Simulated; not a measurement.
Molecular dynamics of Y₂AlSi₂

The input (input.yaml):

```yaml
crystal:
  lattice:
    - [8.361469, 0.0, 0.0]
    - [0.0, 5.933546, 0.0]
    - [0.0, 0.0, 8.942643]
  atoms:
    - { symbol: "Y", position: [0.21770771, 0.05669675, 0.32967673] }
    - { symbol: "Y", position: [-0.08949926, 0.60203044, 0.24011778] }
    - { symbol: Al, position: [-0.00457035, 0.08306062, 0.00951345] }
    - { symbol: Si, position: [0.32340552, 0.26593577, -0.02527096] }
    - { symbol: Si, position: [-0.01396575, 0.40524745, 0.4915161] }
    - { symbol: "Y", position: [0.64929724, 0.03552874, 0.30559611] }
    - { symbol: "Y", position: [0.45030766, 0.48171306, 0.22284357] }
    - { symbol: Al, position: [0.45893275, -0.15279205, 0.08394001] }
    - { symbol: Si, position: [0.72614005, 0.31391744, 0.06395064] }
    - { symbol: Si, position: [0.51338424, 0.32284665, 0.5434597] }
    - { symbol: "Y", position: [0.44733981, 0.62968728, 0.77620176] }
    - { symbol: "Y", position: [0.24243914, -0.0215438, 0.7628349] }
    - { symbol: Al, position: [0.25477229, 0.59520767, 0.43984606] }
    - { symbol: Si, position: [0.4176405, 0.9244069, 0.51740621] }
    - { symbol: Si, position: [0.17339679, 0.66777928, -0.01461279] }
    - { symbol: "Y", position: [-0.0154661, 0.567121, 0.74311589] }
    - { symbol: "Y", position: [0.79665293, 0.22327169, 0.75316439] }
    - { symbol: Al, position: [0.69327749, 0.59302, 0.49432235] }
    - { symbol: Si, position: [0.05559022, 0.87942459, 0.50075393] }
    - { symbol: Si, position: [0.72249967, 0.74000444, 0.01004677] }
basis:
  ecutwfc: 420.0
kpoints:
  mp_grid: { grid: [2, 2, 1] }
hamiltonian:
  xc: lda
scf:
  occupations: { method: fermi_dirac, width: 0.36 }
  lower_state_search: "off"
md:
  timestep: 1.5
  n_steps: 70
  ensemble: npt_langevin
  temperature: 2940.0
  initial_velocities: maxwell_boltzmann
  seed: 300632
  friction: 0.05
  pressure: 5.0
  fix_cell: [shape]
```

Launched with:

```bash
$ dft run input.yaml --threads 1 --pin off --max-ram 3072MiB --backend cpu --events-out ev --progress --plain --runs-dir out
```

It goes on from the last frame of an earlier run, with new velocities.

Output, in part (one step line in 2):

```
md step     0: t =     0.00 fs  T =  2793.0 K  F+E_penalty+E_count = -36886.16186463 eV  E_kin = 7.220464 eV  conserved = -36866.63965040 eV  P_inst = 5.7729 GPa  V = 443.6728 Å³  selection 1  (9 SCF iters)
md step     2: t =     3.00 fs  T =  2620.7 K  F+E_penalty+E_count = -36885.94811288 eV  E_kin = 6.774935 eV  conserved = -36866.63891790 eV  P_inst = 6.1083 GPa  V = 443.3142 Å³  selection 1  (8 SCF iters)
md step     4: t =     6.00 fs  T =  2551.2 K  F+E_penalty+E_count = -36885.82683662 eV  E_kin = 6.595332 eV  conserved = -36866.64033292 eV  P_inst = 6.5234 GPa  V = 441.7025 Å³  selection 1  (8 SCF iters)
md step     6: t =     9.00 fs  T =  2957.1 K  F+E_penalty+E_count = -36885.77632881 eV  E_kin = 7.644735 eV  conserved = -36866.64218367 eV  P_inst = 7.1731 GPa  V = 439.9890 Å³  selection 1  (7 SCF iters)
md step     8: t =    12.00 fs  T =  3001.5 K  F+E_penalty+E_count = -36885.87620250 eV  E_kin = 7.759598 eV  conserved = -36866.64395334 eV  P_inst = 7.5277 GPa  V = 438.3552 Å³  selection 1  (6 SCF iters)
md step    10: t =    15.00 fs  T =  3143.4 K  F+E_penalty+E_count = -36886.05559745 eV  E_kin = 8.126279 eV  conserved = -36866.64493035 eV  P_inst = 7.8131 GPa  V = 437.0351 Å³  selection 1  (7 SCF iters)
md step    12: t =    18.00 fs  T =  2996.1 K  F+E_penalty+E_count = -36886.17456594 eV  E_kin = 7.745502 eV  conserved = -36866.64204252 eV  P_inst = 7.9098 GPa  V = 435.8006 Å³  selection 1  (6 SCF iters)
md step    14: t =    21.00 fs  T =  3206.7 K  F+E_penalty+E_count = -36886.25563333 eV  E_kin = 8.290002 eV  conserved = -36866.63954149 eV  P_inst = 8.2412 GPa  V = 434.7674 Å³  selection 1  (6 SCF iters)
md step    16: t =    24.00 fs  T =  3062.4 K  F+E_penalty+E_count = -36886.51988499 eV  E_kin = 7.916820 eV  conserved = -36866.64053925 eV  P_inst = 8.2351 GPa  V = 433.7038 Å³  selection 1  (6 SCF iters)
md step    18: t =    27.00 fs  T =  3251.6 K  F+E_penalty+E_count = -36886.82498039 eV  E_kin = 8.406123 eV  conserved = -36866.63883591 eV  P_inst = 8.3379 GPa  V = 433.1536 Å³  selection 1  (6 SCF iters)
md step    20: t =    30.00 fs  T =  3437.0 K  F+E_penalty+E_count = -36887.30425251 eV  E_kin = 8.885289 eV  conserved = -36866.63842527 eV  P_inst = 8.1158 GPa  V = 433.5016 Å³  selection 1  (7 SCF iters)
md step    22: t =    33.00 fs  T =  3667.1 K  F+E_penalty+E_count = -36887.81904747 eV  E_kin = 9.480278 eV  conserved = -36866.63961735 eV  P_inst = 7.8802 GPa  V = 433.5894 Å³  selection 1  (6 SCF iters)
md step    24: t =    36.00 fs  T =  3754.8 K  F+E_penalty+E_count = -36888.30609167 eV  E_kin = 9.706966 eV  conserved = -36866.64369584 eV  P_inst = 7.6418 GPa  V = 433.5314 Å³  selection 1  (6 SCF iters)
md step    26: t =    39.00 fs  T =  3155.0 K  F+E_penalty+E_count = -36888.87924358 eV  E_kin = 8.156365 eV  conserved = -36866.64437752 eV  P_inst = 6.7925 GPa  V = 434.0206 Å³  selection 1  (6 SCF iters)
md step    28: t =    42.00 fs  T =  3122.7 K  F+E_penalty+E_count = -36889.46430574 eV  E_kin = 8.072809 eV  conserved = -36866.64390144 eV  P_inst = 6.1817 GPa  V = 434.8538 Å³  selection 1  (6 SCF iters)
md step    30: t =    45.00 fs  T =  3482.7 K  F+E_penalty+E_count = -36889.95267586 eV  E_kin = 9.003562 eV  conserved = -36866.64048373 eV  P_inst = 5.9558 GPa  V = 435.3133 Å³  selection 1  (7 SCF iters)
md step    32: t =    48.00 fs  T =  2617.9 K  F+E_penalty+E_count = -36890.23924286 eV  E_kin = 6.767870 eV  conserved = -36866.64010103 eV  P_inst = 5.0841 GPa  V = 436.1141 Å³  selection 1  (6 SCF iters)
md step    34: t =    51.00 fs  T =  2942.1 K  F+E_penalty+E_count = -36890.40887095 eV  E_kin = 7.605841 eV  conserved = -36866.63927437 eV  P_inst = 4.9888 GPa  V = 437.0019 Å³  selection 1  (6 SCF iters)
md step    36: t =    54.00 fs  T =  3116.4 K  F+E_penalty+E_count = -36890.68829803 eV  E_kin = 8.056448 eV  conserved = -36866.63934180 eV  P_inst = 4.7206 GPa  V = 437.6732 Å³  selection 1  (6 SCF iters)
md step    38: t =    57.00 fs  T =  3431.4 K  F+E_penalty+E_count = -36891.10340139 eV  E_kin = 8.870848 eV  conserved = -36866.64130162 eV  P_inst = 4.3865 GPa  V = 438.1017 Å³  selection 1  (6 SCF iters)
md step    40: t =    60.00 fs  T =  2933.0 K  F+E_penalty+E_count = -36891.34678214 eV  E_kin = 7.582476 eV  conserved = -36866.63995221 eV  P_inst = 3.7096 GPa  V = 438.1508 Å³  selection 1  (7 SCF iters)
md step    42: t =    63.00 fs  T =  3926.2 K  F+E_penalty+E_count = -36891.40189256 eV  E_kin = 10.150099 eV  conserved = -36866.64489336 eV  P_inst = 4.2294 GPa  V = 437.7150 Å³  selection 1  (6 SCF iters)
md step    44: t =    66.00 fs  T =  3718.4 K  F+E_penalty+E_count = -36891.28800600 eV  E_kin = 9.612919 eV  conserved = -36866.64247962 eV  P_inst = 4.1553 GPa  V = 437.2417 Å³  selection 1  (6 SCF iters)
md step    46: t =    69.00 fs  T =  3250.8 K  F+E_penalty+E_count = -36891.14019136 eV  E_kin = 8.404006 eV  conserved = -36866.64052154 eV  P_inst = 3.8114 GPa  V = 437.7487 Å³  selection 1  (6 SCF iters)
md step    48: t =    72.00 fs  T =  3213.0 K  F+E_penalty+E_count = -36891.03167466 eV  E_kin = 8.306182 eV  conserved = -36866.63981170 eV  P_inst = 3.5631 GPa  V = 439.0090 Å³  selection 1  (6 SCF iters)
md step    50: t =    75.00 fs  T =  2653.5 K  F+E_penalty+E_count = -36891.03160691 eV  E_kin = 6.859739 eV  conserved = -36866.63604929 eV  P_inst = 2.9016 GPa  V = 440.3745 Å³  selection 1  (7 SCF iters)
md step    52: t =    78.00 fs  T =  2869.2 K  F+E_penalty+E_count = -36891.09752385 eV  E_kin = 7.417444 eV  conserved = -36866.63825345 eV  P_inst = 2.8611 GPa  V = 441.1096 Å³  selection 1  (6 SCF iters)
md step    54: t =    81.00 fs  T =  2996.5 K  F+E_penalty+E_count = -36891.31693655 eV  E_kin = 7.746656 eV  conserved = -36866.63880536 eV  P_inst = 2.7528 GPa  V = 441.3479 Å³  selection 1  (6 SCF iters)
md step    56: t =    84.00 fs  T =  3423.4 K  F+E_penalty+E_count = -36891.59538605 eV  E_kin = 8.850047 eV  conserved = -36866.63951756 eV  P_inst = 2.9392 GPa  V = 440.7120 Å³  selection 1  (6 SCF iters)
md step    58: t =    87.00 fs  T =  2678.4 K  F+E_penalty+E_count = -36891.66107174 eV  E_kin = 6.924238 eV  conserved = -36866.64065178 eV  P_inst = 2.6411 GPa  V = 439.6183 Å³  selection 1  (6 SCF iters)
md step    60: t =    90.00 fs  T =  2331.1 K  F+E_penalty+E_count = -36891.82992363 eV  E_kin = 6.026387 eV  conserved = -36866.63976376 eV  P_inst = 2.5901 GPa  V = 437.9622 Å³  selection 1  (7 SCF iters)
md step    62: t =    93.00 fs  T =  2815.4 K  F+E_penalty+E_count = -36892.11420531 eV  E_kin = 7.278277 eV  conserved = -36866.64040223 eV  P_inst = 2.9771 GPa  V = 435.7941 Å³  selection 1  (6 SCF iters)
md step    64: t =    96.00 fs  T =  2407.8 K  F+E_penalty+E_count = -36892.33322312 eV  E_kin = 6.224566 eV  conserved = -36866.63978093 eV  P_inst = 2.6848 GPa  V = 434.2904 Å³  selection 1  (6 SCF iters)
md step    66: t =    99.00 fs  T =  2576.1 K  F+E_penalty+E_count = -36892.55531072 eV  E_kin = 6.659844 eV  conserved = -36866.64093896 eV  P_inst = 2.7020 GPa  V = 433.3749 Å³  selection 1  (6 SCF iters)
md step    68: t =   102.00 fs  T =  3028.0 K  F+E_penalty+E_count = -36892.82355207 eV  E_kin = 7.827987 eV  conserved = -36866.63937145 eV  P_inst = 2.9529 GPa  V = 431.9255 Å³  selection 1  (6 SCF iters)
md step    70: t =   105.00 fs  T =  2864.9 K  F+E_penalty+E_count = -36892.99326847 eV  E_kin = 7.406262 eV  conserved = -36866.63763353 eV  P_inst = 2.9535 GPa  V = 430.3405 Å³  selection 1  (7 SCF iters)
```

The run went to its last step. The conserved energy stayed within 0.37 meV per atom of its start (net change 0.1 meV per atom), so the integration is sound. A run of 0.1 ps of so small a system gives no equilibrium averages. Limits of this set-up: coarse k mesh. The cell's volume went from 444 to 430 Å³.

Mean squared displacements from the first frame to the last, about the centre of mass, the cell's change included: Y 0.24 Å², Al 0.29 Å², Si 0.35 Å².

Last frame:

```xyz
20
Lattice="8.2769 0.0000 0.0000 0.0000 5.8735 0.0000 0.0000 0.0000 8.8522" Properties=species:S:1:pos:R:3
Y 1.802 0.590 2.701
Y -0.709 3.639 1.803
Al -0.381 0.528 0.371
Si 2.823 2.014 0.350
Si -0.285 1.714 4.122
Y 5.530 0.033 2.893
Y 3.765 3.043 2.499
Al 3.865 -0.788 0.484
Si 5.990 1.987 0.242
Si 3.648 1.627 4.632
Y 3.717 3.600 6.646
Y 1.768 0.158 6.831
Al 1.628 3.623 4.191
Si 3.770 5.354 4.666
Si 1.733 4.024 0.560
Y 0.197 3.267 6.968
Y 6.343 0.476 6.483
Al 6.465 3.417 4.695
Si -0.084 5.136 4.605
Si 5.849 4.359 -0.213
```

Run time: 8.9 min on 1 thread of Arm Neoverse V2 (shared host), peak memory 0.77 GiB.
